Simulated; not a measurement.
# The first electron to leave No⁵⁺

No⁵⁺ stands in [Rn] 5f(5/2: 6, 7/2: 5). From which sub-shell is an electron easiest to take? Each removal is a run of its own. The parent's configuration is the lowest that an earlier search found at this level.

Program: a radial shooting solver on a logarithmic mesh, Libxc functionals. Level of theory: Dirac Kohn-Sham, PBE, spin-unpolarised, spherical densities, finite nucleus. These are calculated values, not measurements, unless marked.

4 further runs of the same task are left out: 4 set aside as unsound or not needed.

### Step 1. The system

* element: nobelium (Z = 102)
* charge: +5
* electrons: 97
* configuration: [Rn] 5f(5/2: 6, 7/2: 5)
* nuclear rms radius: 5.8989 fm

In the logs a row gives level, spin channel, occupation and eigenvalue; Etot, Ekin, Encl (electron-nucleus), Eh (Hartree) and Exc are energies, all in hartree; err is the last residual, it the number of iterations.

A shell typed twice in an input gives the lower j, then the higher j.

### Step 2. The parent, No⁵⁺

The parent was computed earlier with the same settings: E = -36754.126273 hartree. Its outer levels (eV):

| level | occupation | energy (eV) |
| --- | --- | --- |
| 5p3/2 | 4 | -346.15 |
| 5d3/2 | 4 | -225.13 |
| 5d5/2 | 6 | -208.68 |
| 6s1/2 | 2 | -127.04 |
| 6p1/2 | 2 | -100.69 |
| 6p3/2 | 4 | -80.579 |
| 5f5/2 | 6 | -73.367 |
| 5f7/2 | 5 | -70.656 |

### Step 3. Remove 5f7/2: [Rn] 5f(5/2: 6, 7/2: 4)

The run's settings:

```text
Z 102
configuration [Rn] 5f6 5f4
relativity Dirac
functional pbe,pbe
spin unpolarised
j_filling energy
nucleus finite rms 5.8989 fm
c 137.035999084
```

Output:

```text
1s1/2   1   2.0000       -5496.16068403
2s1/2   1   2.0000       -1071.87232572
2p1/2   1   2.0000       -1039.30272955
2p3/2   1   4.0000        -800.95855389
3s1/2   1   2.0000        -281.55248525
3p1/2   1   2.0000        -266.20740021
3p3/2   1   4.0000        -209.82980752
3d3/2   1   4.0000        -185.71695753
3d5/2   1   6.0000        -175.06015612
4s1/2   1   2.0000         -78.20325951
4p1/2   1   2.0000         -70.97884528
4p3/2   1   4.0000         -55.53365138
4d3/2   1   4.0000         -44.15845565
4d5/2   1   6.0000         -41.44912022
4f5/2   1   6.0000         -26.46491988
4f7/2   1   8.0000         -25.70302914
5s1/2   1   2.0000         -20.62627297
5p1/2   1   2.0000         -17.59042903
5p3/2   1   4.0000         -13.49913868
5d3/2   1   4.0000          -9.04274572
5d5/2   1   6.0000          -8.43335388
5f5/2   1   6.0000          -3.41769961
5f7/2   1   4.0000          -3.31339761
6s1/2   1   2.0000          -5.33652677
6p1/2   1   2.0000          -4.34447023
6p3/2   1   4.0000          -3.55657100
Etot -36751.174556467384
Ekin 48004.9280918642
Encl -97365.32334048016
Eh 13188.918326569456
Exc -579.6976344208888
err 1.1865877954476988e-08
it 15
```

E − E(parent) = 80.320 eV.

### Step 4. Remove 5f5/2: [Rn] 5f(5/2: 5, 7/2: 5)

Input: that of step 3 with these lines changed.

```diff
@@ -1,3 +1,3 @@
 Z 102
-configuration [Rn] 5f6 5f4
+configuration [Rn] 5f5 5f5
 relativity Dirac
```

Output:

```text
1s1/2   1   2.0000       -5496.17343746
2s1/2   1   2.0000       -1071.88565270
2p1/2   1   2.0000       -1039.31593238
2p3/2   1   4.0000        -800.97188869
3s1/2   1   2.0000        -281.56510027
3p1/2   1   2.0000        -266.22016781
3p3/2   1   4.0000        -209.84215558
3d3/2   1   4.0000        -185.72977753
3d5/2   1   6.0000        -175.07287959
4s1/2   1   2.0000         -78.21409220
4p1/2   1   2.0000         -70.98969525
4p3/2   1   4.0000         -55.54439463
4d3/2   1   4.0000         -44.16921209
4d5/2   1   6.0000         -41.45984331
4f5/2   1   6.0000         -26.47564360
4f7/2   1   8.0000         -25.71371727
5s1/2   1   2.0000         -20.63518384
5p1/2   1   2.0000         -17.59915200
5p3/2   1   4.0000         -13.50679897
5d3/2   1   4.0000          -9.04975489
5d5/2   1   6.0000          -8.44003548
5f5/2   1   5.0000          -3.42257263
5f7/2   1   5.0000          -3.31809682
6s1/2   1   2.0000          -5.33929339
6p1/2   1   2.0000          -4.34679355
6p3/2   1   4.0000          -3.55818792
Etot -36751.070167550264
Ekin 48004.652105606
Encl -97364.05268605443
Eh 13188.01058735294
Exc -579.6801744547728
err 1.1440088881357847e-08
it 15
```

E − E(parent) = 83.161 eV.

### Step 5. Remove 6p3/2: [Hg] 5f(5/2: 6, 7/2: 5) 6p(1/2: 2, 3/2: 3)

Input: that of step 4 with these lines changed.

```diff
@@ -1,3 +1,3 @@
 Z 102
-configuration [Rn] 5f5 5f5
+configuration [Hg] 5f6 5f5 6p2 6p3
 relativity Dirac
```

Output:

```text
1s1/2   1   2.0000       -5496.01360048
2s1/2   1   2.0000       -1071.70055195
2p1/2   1   2.0000       -1039.13719737
2p3/2   1   4.0000        -800.78588713
3s1/2   1   2.0000        -281.35604378
3p1/2   1   2.0000        -266.01262337
3p3/2   1   4.0000        -209.63287544
3d3/2   1   4.0000        -185.52150364
3d5/2   1   6.0000        -174.86369018
4s1/2   1   2.0000         -78.01076894
4p1/2   1   2.0000         -70.78640699
4p3/2   1   4.0000         -55.34271428
4d3/2   1   4.0000         -43.96709137
4d5/2   1   6.0000         -41.25804003
4f5/2   1   6.0000         -26.27082577
4f7/2   1   8.0000         -25.50916802
5s1/2   1   2.0000         -20.44336644
5p1/2   1   2.0000         -17.40934270
5p3/2   1   4.0000         -13.32779970
5d3/2   1   4.0000          -8.87998462
5d5/2   1   6.0000          -8.27475598
5f5/2   1   6.0000          -3.28992562
5f7/2   1   5.0000          -3.18867130
6s1/2   1   2.0000          -5.24842490
6p1/2   1   2.0000          -4.26758458
6p3/2   1   3.0000          -3.49931063
Etot -36750.897319078096
Ekin 48003.613381590825
Encl -97379.73750722937
Eh 13205.245216153839
Exc -580.0184095933948
err 1.1851424409013474e-08
it 15
```

E − E(parent) = 87.864 eV.

### Step 6. Remove 6p1/2: [Hg] 5f(5/2: 6, 7/2: 5) 6p(1/2: 1, 3/2: 4)

Input: that of step 5 with these lines changed.

```diff
@@ -1,3 +1,3 @@
 Z 102
-configuration [Hg] 5f6 5f5 6p2 6p3
+configuration [Hg] 5f6 5f5 6p1 6p4
 relativity Dirac
```

Output:

```text
1s1/2   1   2.0000       -5496.09245849
2s1/2   1   2.0000       -1071.76580769
2p1/2   1   2.0000       -1039.20397271
2p3/2   1   4.0000        -800.85023646
3s1/2   1   2.0000        -281.41643266
3p1/2   1   2.0000        -266.07332398
3p3/2   1   4.0000        -209.69291756
3d3/2   1   4.0000        -185.58160109
3d5/2   1   6.0000        -174.92361113
4s1/2   1   2.0000         -78.07040957
4p1/2   1   2.0000         -70.84604531
4p3/2   1   4.0000         -55.40213295
4d3/2   1   4.0000         -44.02639754
4d5/2   1   6.0000         -41.31727369
4f5/2   1   6.0000         -26.32981422
4f7/2   1   8.0000         -25.56814247
5s1/2   1   2.0000         -20.50195241
5p1/2   1   2.0000         -17.46787759
5p3/2   1   4.0000         -13.38600060
5d3/2   1   4.0000          -8.93694770
5d5/2   1   6.0000          -8.33118584
5f5/2   1   6.0000          -3.33944274
5f7/2   1   5.0000          -3.23748301
6s1/2   1   2.0000          -5.28866676
6p1/2   1   1.0000          -4.30416783
6p3/2   1   4.0000          -3.52882455
Etot -36750.12550585722
Ekin 48000.29705670706
Encl -97370.25341450729
Eh 13199.73616788166
Exc -579.9053159386508
err 1.1929249403051758e-08
it 15
```

E − E(parent) = 108.87 eV.

### Step 7. Ion rearranged (move 5f7/2 to 7s1/2 after a removal): [Rn] 5f(5/2: 6, 7/2: 3) 7s1

Input: that of step 6 with these lines changed.

```diff
@@ -1,3 +1,3 @@
 Z 102
-configuration [Hg] 5f6 5f5 6p1 6p4
+configuration [Rn] 5f6 5f3 7s1
 relativity Dirac
```

Output:

```text
1s1/2   1   2.0000       -5496.52436697
2s1/2   1   2.0000       -1072.25745888
2p1/2   1   2.0000       -1039.68312566
2p3/2   1   4.0000        -801.34473350
3s1/2   1   2.0000        -281.95757403
3p1/2   1   2.0000        -266.61125885
3p3/2   1   4.0000        -210.23515379
3d3/2   1   4.0000        -186.12129487
3d5/2   1   6.0000        -175.46525586
4s1/2   1   2.0000         -78.60151745
4p1/2   1   2.0000         -71.37717078
4p3/2   1   4.0000         -55.92975220
4d3/2   1   4.0000         -44.55507783
4d5/2   1   6.0000         -41.84522762
4f5/2   1   6.0000         -26.86412752
4f7/2   1   8.0000         -26.10190394
5s1/2   1   2.0000         -21.00843065
5p1/2   1   2.0000         -17.97051013
5p3/2   1   4.0000         -13.86775865
5d3/2   1   4.0000          -9.40145717
5d5/2   1   6.0000          -8.78715905
5f5/2   1   6.0000          -3.73115989
5f7/2   1   3.0000          -3.62266589
6s1/2   1   2.0000          -5.59314551
6p1/2   1   2.0000          -4.58084695
6p3/2   1   4.0000          -3.75336894
7s1/2   1   1.0000          -2.19592036
Etot -36749.856888721166
Ekin 48005.58758427556
Encl -97329.96516173937
Eh 13153.53368742275
Exc -579.0129986801084
err 1.18763843584468e-08
it 15
```

E − E(parent) = 116.18 eV.

### Step 8. Ion rearranged (move 5f7/2 to 7p1/2 after a removal): [Rn] 5f(5/2: 6, 7/2: 3) 7p(1/2: 1, 3/2: 0)

Input: that of step 7 with these lines changed.

```diff
@@ -1,3 +1,3 @@
 Z 102
-configuration [Rn] 5f6 5f3 7s1
+configuration [Rn] 5f6 5f3 7p1 7p0
 relativity Dirac
```

Output:

```text
1s1/2   1   2.0000       -5496.55456769
2s1/2   1   2.0000       -1072.28841724
2p1/2   1   2.0000       -1039.71380954
2p3/2   1   4.0000        -801.37565833
3s1/2   1   2.0000        -281.98893814
3p1/2   1   2.0000        -266.64257450
3p3/2   1   4.0000        -210.26653924
3d3/2   1   4.0000        -186.15268408
3d5/2   1   6.0000        -175.49666459
4s1/2   1   2.0000         -78.63308657
4p1/2   1   2.0000         -71.40873060
4p3/2   1   4.0000         -55.96130196
4d3/2   1   4.0000         -44.58663862
4d5/2   1   6.0000         -41.87678468
4f5/2   1   6.0000         -26.89570043
4f7/2   1   8.0000         -26.13347630
5s1/2   1   2.0000         -21.03977375
5p1/2   1   2.0000         -18.00182005
5p3/2   1   4.0000         -13.89891567
5d3/2   1   4.0000          -9.43250458
5d5/2   1   6.0000          -8.81815397
5f5/2   1   6.0000          -3.76155870
5f7/2   1   3.0000          -3.65298291
6s1/2   1   2.0000          -5.62285172
6p1/2   1   2.0000          -4.60977111
6p3/2   1   4.0000          -3.78022418
7p1/2   1   1.0000          -1.89519292
7p3/2   1   0.0000          -1.68552433
Etot -36749.539422116344
Ekin 48005.10601970503
Encl -97326.23624262367
Eh 13150.561541428953
Exc -578.9707406266662
err 1.0177906427825105e-08
it 15
```

E − E(parent) = 124.81 eV.

### Step 9. Ion rearranged (move 5f7/2 to 6d3/2 after a removal): [Rn] 5f(5/2: 6, 7/2: 3) 6d(3/2: 1, 5/2: 0)

Input: that of step 8 with these lines changed.

```diff
@@ -1,3 +1,3 @@
 Z 102
-configuration [Rn] 5f6 5f3 7p1 7p0
+configuration [Rn] 5f6 5f3 6d1 6d0
 relativity Dirac
```

Output:

```text
1s1/2   1   2.0000       -5496.41276426
2s1/2   1   2.0000       -1072.13941618
2p1/2   1   2.0000       -1039.56546484
2p3/2   1   4.0000        -801.22639607
3s1/2   1   2.0000        -281.84264123
3p1/2   1   2.0000        -266.49611337
3p3/2   1   4.0000        -210.12044543
3d3/2   1   4.0000        -186.00564873
3d5/2   1   6.0000        -175.34983717
4s1/2   1   2.0000         -78.48849248
4p1/2   1   2.0000         -71.26409947
4p3/2   1   4.0000         -55.81696525
4d3/2   1   4.0000         -44.44212608
4d5/2   1   6.0000         -41.73237646
4f5/2   1   6.0000         -26.75138275
4f7/2   1   8.0000         -25.98920820
5s1/2   1   2.0000         -20.89801294
5p1/2   1   2.0000         -17.86014342
5p3/2   1   4.0000         -13.75775824
5d3/2   1   4.0000          -9.29146631
5d5/2   1   6.0000          -8.67725349
5f5/2   1   6.0000          -3.62449286
5f7/2   1   3.0000          -3.51643582
6s1/2   1   2.0000          -5.49142100
6p1/2   1   2.0000          -4.48357280
6p3/2   1   4.0000          -3.66637190
6d3/2   1   1.0000          -2.42333153
6d5/2   1   0.0000          -2.33450395
Etot -36750.14522189854
Ekin 48004.952503426044
Encl -97340.09232192796
Eh 13164.202216366979
Exc -579.2076197636011
err 1.2223020005966028e-08
it 15
```

E − E(parent) = 108.33 eV.

### Step 10. All runs together

```csv
case,final configuration,Δ-SCF (eV),−ε of the level emptied (eV)
remove 5f7/2,"[Rn] 5f(5/2: 6, 7/2: 4)",80.320,70.656
remove 5f5/2,"[Rn] 5f(5/2: 5, 7/2: 5)",83.161,73.367
remove 6p3/2,"[Hg] 5f(5/2: 6, 7/2: 5) 6p(1/2: 2, 3/2: 3)",87.864,80.579
ion rearranged (move 5f7/2 to 6d3/2 after a removal),"[Rn] 5f(5/2: 6, 7/2: 3) 6d(3/2: 1, 5/2: 0)",108.33,-
remove 6p1/2,"[Hg] 5f(5/2: 6, 7/2: 5) 6p(1/2: 1, 3/2: 4)",108.87,100.69
ion rearranged (move 5f7/2 to 7s1/2 after a removal),"[Rn] 5f(5/2: 6, 7/2: 3) 7s1",116.18,-
ion rearranged (move 5f7/2 to 7p1/2 after a removal),"[Rn] 5f(5/2: 6, 7/2: 3) 7p(1/2: 1, 3/2: 0)",124.81,-
```

In words: The 5f7/2 electron leaves first, at 80.320 eV; the next cheapest, 5f5/2, costs 83.161 eV. 5f7/2 is also the highest occupied level of the parent. NIST lists 74 eV (theoretical), between the same two configurations. Spin polarisation and multiplet splitting are left out, so open shells lie too high by an amount that depends on their filling.

Timing: 8 timed runs behind this took 0.25 to 0.28 s of wall time each (median 0.26 s), on one thread (processor not recorded).
